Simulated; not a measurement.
**C₂H₈O₂Sn: one molecule under many settings**

Aim: run C₂H₈O₂Sn under a spread of inputs, and see what each costs and gives.

Program: an electronic-structure code, Gaussian basis. Level of theory: the settings change from run to run. These are calculated values, not measurements.

### Step 1. The molecule

An earlier PBE0-D4 in a triple-zeta def2 set relaxation fixed the geometry. Sn takes a core potential in def2 sets; no spin-orbit term is included.

SMILES `[CH3][Sn]([CH3])([OH])[OH]`, 13 atoms, charge 0, spin multiplicity 1.

Atoms are counted from 1 here; the program's logs count them from 0.

Bond lengths: C1–Sn2 2.124 Å, C1–H6 1.090 Å, C1–H7 1.090 Å, C1–H8 1.090 Å, Sn2–C3 2.124 Å, Sn2–O4 1.973 Å, Sn2–O5 1.972 Å, C3–H9 1.090 Å, C3–H10 1.090 Å, C3–H11 1.090 Å, O4–H12 0.960 Å, O5–H13 0.960 Å. Angles: Sn2–C1–H6 110.0°, Sn2–C1–H7 108.8°, Sn2–C1–H8 110.1°, H6–C1–H7 109.0°, H6–C1–H8 109.4°, H7–C1–H8 109.6°, C1–Sn2–C3 120.8°, C1–Sn2–O4 111.5°, C1–Sn2–O5 103.0°, C3–Sn2–O4 103.0°, C3–Sn2–O5 111.4°, O4–Sn2–O5 106.4°, Sn2–C3–H9 110.1°, Sn2–C3–H10 108.8°, Sn2–C3–H11 110.0°, H9–C3–H10 109.6°, H9–C3–H11 109.4°, H10–C3–H11 109.0° and more.

### Step 2. wB97X/def2-SVP

Set apart from the defaults: relativity set to scalar.

The input, in.yaml:

```yaml
crystal:
  periodic: [false, false, false]
  atoms:
    - {symbol: C, position_ang: [-1.939147, 0.489135, 0.101777]}
    - {symbol: Sn, position_ang: [0.104914, 0.028514, -0.245453]}
    - {symbol: C, position_ang: [1.344624, -0.674533, 1.329287]}
    - {symbol: O, position_ang: [0.305695, -1.365426, -1.626533]}
    - {symbol: O, position_ang: [0.810077, 1.695606, -1.029159]}
    - {symbol: H, position_ang: [-2.032814, 1.141652, 0.970038]}
    - {symbol: H, position_ang: [-2.335806, 1.004262, -0.773067]}
    - {symbol: H, position_ang: [-2.505741, -0.425718, 0.274600]}
    - {symbol: H, position_ang: [1.543558, 0.129431, 2.037634]}
    - {symbol: H, position_ang: [2.284333, -1.027322, 0.904577]}
    - {symbol: H, position_ang: [0.857790, -1.500670, 1.847715]}
    - {symbol: H, position_ang: [-0.137306, -1.153688, -2.451077]}
    - {symbol: H, position_ang: [1.720021, 1.623955, -1.325439]}
basis:
  gaussian: {orbitals: def2-SVP}
hamiltonian: {xc: {name: wB97X}, pseudopotentials: {relativity: scalar}}
```

Launch:

```
$ dft run in.yaml --threads 4 --pin off --events-out ev --progress --plain --max-ram 11315MiB
```

Log:

```text
Functional definition: wB97X
  name "wB97X"
  cite "Chai & Head-Gordon, J. Chem. Phys. 128, 084106 (2008) doi:10.1063/1.2834918"
  cite "Becke, J. Chem. Phys. 107, 8554 (1997) doi:10.1063/1.475007"
  parameter omega = 0.3/bohr
  parameter cx = 0.157706
  parameter cx1 = 0.726479
  parameter cx2 = 1.04760
  parameter cx3 = -5.70635
  parameter cx4 = 13.2794
  parameter css1 = -4.33879
  parameter css2 = 18.2308
  parameter css3 = -31.7430
  parameter css4 = 17.2901
  parameter cos1 = 2.37031
  parameter cos2 = -11.3995
  parameter cos3 = 6.58405
  parameter cos4 = -3.78132
  # The coefficients of nought are those of the uniform gas.
  exchange = spin_sum(e_x_unif_sr(omega)*poly(b97_u_x, 1 - cx, cx1, cx2, cx3, cx4)) + cx*exact_x_sr(omega)
      + exact_x_lr(omega)
  correlation = spin_sum(e_c_pw_same_spin*poly(b97_u_same, 1, css1, css2, css3, css4))
      + integral(e_c_pw_opposite_spin*poly(b97_u_opposite, 1, cos1, cos2, cos3, cos4))
1406 factors; their error is unknown
348 factors; integrals over basis functions are off by at most 7.6e-6 eV
mean field evaluation 1: about -12119.0579 eV, gradient 7.1e1 eV
mean field evaluation 2: about -12118.7295 eV, gradient 7.6e1 eV
mean field evaluation 4: about -12128.8636 eV, gradient 1.8e0 eV
mean field evaluation 8: about -12128.8629 eV, gradient 7.0e-2 eV
mean field evaluation 16: about -12128.8965 eV, gradient 8.1e-5 eV
mean field -12128.89646050 eV, -445.7287236620 hartree, gradient 9.8e-6 eV, S^2 0.000000; 0 other end points of the search recorded, 0 dependent functions left out
reference -12128.89642529 eV, -445.7287223681 hartree; 29, 29 occupied and 93, 93 virtual orbitals, 1406 factors
Total energy: -12128.89642529 eV, -445.7287223681 hartree
Relativity: scalar
```

Wall time 4.2 s (4 threads of Arm Neoverse V2, shared host).

### Step 3. SPW92/x2c-TZVPPall

This run has high accuracy.

Changes to in.yaml since step 2:

```diff
@@ -17,3 +17,5 @@
 basis:
-  gaussian: {orbitals: def2-SVP}
-hamiltonian: {xc: {name: wB97X}, pseudopotentials: {relativity: scalar}}
+  gaussian: {orbitals: x2c-TZVPPall}
+hamiltonian: {xc: {name: SPW92}}
+accuracy: high
+output: {forces: true}
```

Same command.

Log, cut to the lines that bear on the results:

```text
Functional definition: SPW92
  name "SPW92"
  cite "Dirac, Proc. Camb. Phil. Soc. 26, 376 (1930) doi:10.1017/S0305004100016108"
  cite "Slater, Phys. Rev. 81, 385 (1951) doi:10.1103/PhysRev.81.385"
  cite "Perdew & Wang, Phys. Rev. B 45, 13244 (1992) doi:10.1103/PhysRevB.45.13244"
[...]
5341 factors; integrals over basis functions are off by at most 1.9e-7 eV
[...]
mean field -174167.60536542 eV, -6400.5414421361 hartree, gradient 8.6e-8 eV, S^2 0.000000; 0 other end points of the search recorded, 0 dependent functions left out
[...]
reference -174167.60536973 eV, -6400.5414422947 hartree; 43, 43 occupied and 253, 253 virtual orbitals, 5341 factors
Total energy: -174167.60536973 eV, -6400.5414422947 hartree
Relativity: scalar
Atom 0 at    -1.939147     0.489135     0.101777 Å, force     0.345587    -0.052031    -0.061474 eV/Å
[...]
Atom 3 at     0.305695    -1.365426    -1.626533 Å, force     0.311299    -0.145196     0.559063 eV/Å
Atom 4 at     0.810077     1.695606    -1.029159 Å, force    -0.625634     0.051298     0.193464 eV/Å
Atom 5 at    -2.032814     1.141652     0.970038 Å, force     0.008365     0.157323     0.209209 eV/Å
Atom 6 at    -2.335806     1.004262    -0.773067 Å, force    -0.062698     0.125357    -0.227406 eV/Å
Atom 7 at    -2.505741    -0.425718     0.274600 Å, force    -0.095033    -0.239945     0.033367 eV/Å
Atom 8 at     1.543558     0.129431     2.037634 Å, force     0.022694     0.220296     0.141512 eV/Å
Atom 9 at     2.284333    -1.027322     0.904577 Å, force     0.217104    -0.080660    -0.138261 eV/Å
Atom 10 at     0.857790    -1.500670     1.847715 Å, force    -0.140465    -0.198048     0.104203 eV/Å
Atom 11 at    -0.137306    -1.153688    -2.451077 Å, force    -0.284236     0.166231    -0.483517 eV/Å
Atom 12 at     1.720021     1.623955    -1.325439 Å, force     0.555932    -0.084983    -0.165818 eV/Å
Dipole moment:    -0.098088    -0.029811     0.233066 e Å
```

It took 28 s on 4 threads of Arm Neoverse V2, shared host; peak memory 2.5 GiB.

Largest force 0.657 eV/Å, dipole 1.22 D.

### Step 4. B97/ANO-RCC-VTZP

Set apart from the defaults: charge +1, multiplicity 2, coordinates scaled by 1.05, the search for lower states set to full.

The input, in.yaml:

```yaml
crystal:
  periodic: [false, false, false]
  atoms:
    - {symbol: C, position_ang: [-2.036104, 0.513592, 0.106866]}
    - {symbol: Sn, position_ang: [0.110160, 0.029939, -0.257726]}
    - {symbol: C, position_ang: [1.411855, -0.708260, 1.395752]}
    - {symbol: O, position_ang: [0.320980, -1.433698, -1.707860]}
    - {symbol: O, position_ang: [0.850581, 1.780387, -1.080616]}
    - {symbol: H, position_ang: [-2.134455, 1.198735, 1.018540]}
    - {symbol: H, position_ang: [-2.452596, 1.054475, -0.811721]}
    - {symbol: H, position_ang: [-2.631028, -0.447004, 0.288330]}
    - {symbol: H, position_ang: [1.620735, 0.135903, 2.139516]}
    - {symbol: H, position_ang: [2.398550, -1.078688, 0.949806]}
    - {symbol: H, position_ang: [0.900679, -1.575703, 1.940101]}
    - {symbol: H, position_ang: [-0.144171, -1.211373, -2.573631]}
    - {symbol: H, position_ang: [1.806022, 1.705153, -1.391711]}
basis:
  gaussian: {orbitals: ANO-RCC-VTZP}
total_charge: 1
magnetization: {spin_polarized: true, initial_magnetization: 1}
hamiltonian: {xc: {name: B97}}
scf: {lower_state_search: full}
output: {forces: true}
```

Launched as before.

Log, cut to the lines that bear on the results:

```text
Functional definition: B97
  name "B97"
  cite "Becke, J. Chem. Phys. 107, 8554 (1997) doi:10.1063/1.475007"
[...]
      + integral(e_c_pw_opposite_spin*poly(b97_u_opposite, cos0, cos1, cos2))
2098 factors; their error is unknown
[...]
mean field -174362.37217284 eV, -6407.6989902910 hartree, gradient 1.8e-5 eV, S^2 0.760281; 4 other end points of the search recorded, 0 dependent functions left out
[...]
reference -174362.37222414 eV, -6407.6989921766 hartree; 43, 42 occupied and 257, 258 virtual orbitals, 2098 factors
Total energy: -174362.37222414 eV, -6407.6989921766 hartree
Relativity: scalar
Atom 0 at    -2.036104     0.513592     0.106866 Å, force    -1.806194     0.320454     0.272719 eV/Å
Atom 1 at     0.110160     0.029939    -0.257726 Å, force     0.202792     0.058043    -0.484521 eV/Å
Atom 2 at     1.411855    -0.708260     1.395752 Å, force     1.110984    -0.528145     1.384952 eV/Å
Atom 3 at     0.320980    -1.433698    -1.707860 Å, force    -1.088722     1.180206    -0.611527 eV/Å
Atom 4 at     0.850581     1.780387    -1.080616 Å, force     1.301361    -1.115885     0.094096 eV/Å
Atom 5 at    -2.134455     1.198735     1.018540 Å, force     0.517714    -0.952098    -1.183703 eV/Å
Atom 6 at    -2.452596     1.054475    -0.811721 Å, force     0.872361    -0.761582     1.064954 eV/Å
Atom 7 at    -2.631028    -0.447004     0.288330 Å, force     1.071593     1.163461    -0.281123 eV/Å
Atom 8 at     1.620735     0.135903     2.139516 Å, force    -0.457707    -0.977177    -1.187631 eV/Å
Atom 9 at     2.398550    -1.078688     0.949806 Å, force    -1.429230     0.594359     0.270508 eV/Å
Atom 10 at     0.900679    -1.575703     1.940101 Å, force     0.381781     1.220738    -0.966781 eV/Å
Atom 11 at    -0.144171    -1.211373    -2.573631 Å, force     1.006289    -0.290860     1.351265 eV/Å
Atom 12 at     1.806022     1.705153    -1.391711 Å, force    -1.683023     0.088486     0.276792 eV/Å
Dipole moment:    -0.109103    -0.032395     0.259399 e Å
```

It took 96 s on 4 threads of Arm Neoverse V2, shared host; peak memory 2.5 GiB.

Largest force 1.855 eV/Å, ⟨S²⟩ 0.760.

### Step 5. RPA/def2-TZVP

Set apart from the defaults: charge +1, multiplicity 2, the search for lower states set to full.

The input, in.yaml:

```yaml
crystal:
  periodic: [false, false, false]
  atoms:
    - {symbol: C, position_ang: [-1.939147, 0.489135, 0.101777]}
    - {symbol: Sn, position_ang: [0.104914, 0.028514, -0.245453]}
    - {symbol: C, position_ang: [1.344624, -0.674533, 1.329287]}
    - {symbol: O, position_ang: [0.305695, -1.365426, -1.626533]}
    - {symbol: O, position_ang: [0.810077, 1.695606, -1.029159]}
    - {symbol: H, position_ang: [-2.032814, 1.141652, 0.970038]}
    - {symbol: H, position_ang: [-2.335806, 1.004262, -0.773067]}
    - {symbol: H, position_ang: [-2.505741, -0.425718, 0.274600]}
    - {symbol: H, position_ang: [1.543558, 0.129431, 2.037634]}
    - {symbol: H, position_ang: [2.284333, -1.027322, 0.904577]}
    - {symbol: H, position_ang: [0.857790, -1.500670, 1.847715]}
    - {symbol: H, position_ang: [-0.137306, -1.153688, -2.451077]}
    - {symbol: H, position_ang: [1.720021, 1.623955, -1.325439]}
basis:
  gaussian: {orbitals: def2-TZVP}
total_charge: 1
magnetization: {spin_polarized: true, initial_magnetization: 1}
hamiltonian: {xc: {name: HF}}
correlation: {method: rpa}
scf: {lower_state_search: full}
```

The command is unchanged.

Log, cut to the lines that bear on the results:

```text
Functional definition: HF
  name "HF"
  cite "Fock, Z. Phys. 61, 126 (1930) doi:10.1007/BF01340294"
  parent pbe
[...]
1666 factors; integrals over basis functions are off by at most 1.4e-3 eV
[...]
mean field -12062.01517764 eV, -443.2708818507 hartree, gradient 4.5e-6 eV, S^2 0.758975; 14 other end points of the search recorded, 0 dependent functions left out
8 core orbitals not correlated: weight in the atoms' cores, before any rotation towards them, 1.000 or more for the frozen orbitals, at most 0.000 for the correlated occupied ones
reference -12062.01517764 eV, -443.2708818507 hartree; 21, 20 occupied and 193, 194 virtual orbitals, 1666 factors
Total energy: -12096.18932434 eV, -444.5267585777 hartree
```

Wall time 40 s (4 threads of Arm Neoverse V2, shared host); peak memory 0.73 GiB.

⟨S²⟩ 0.759.

(Part 1 of 2 ends here.)
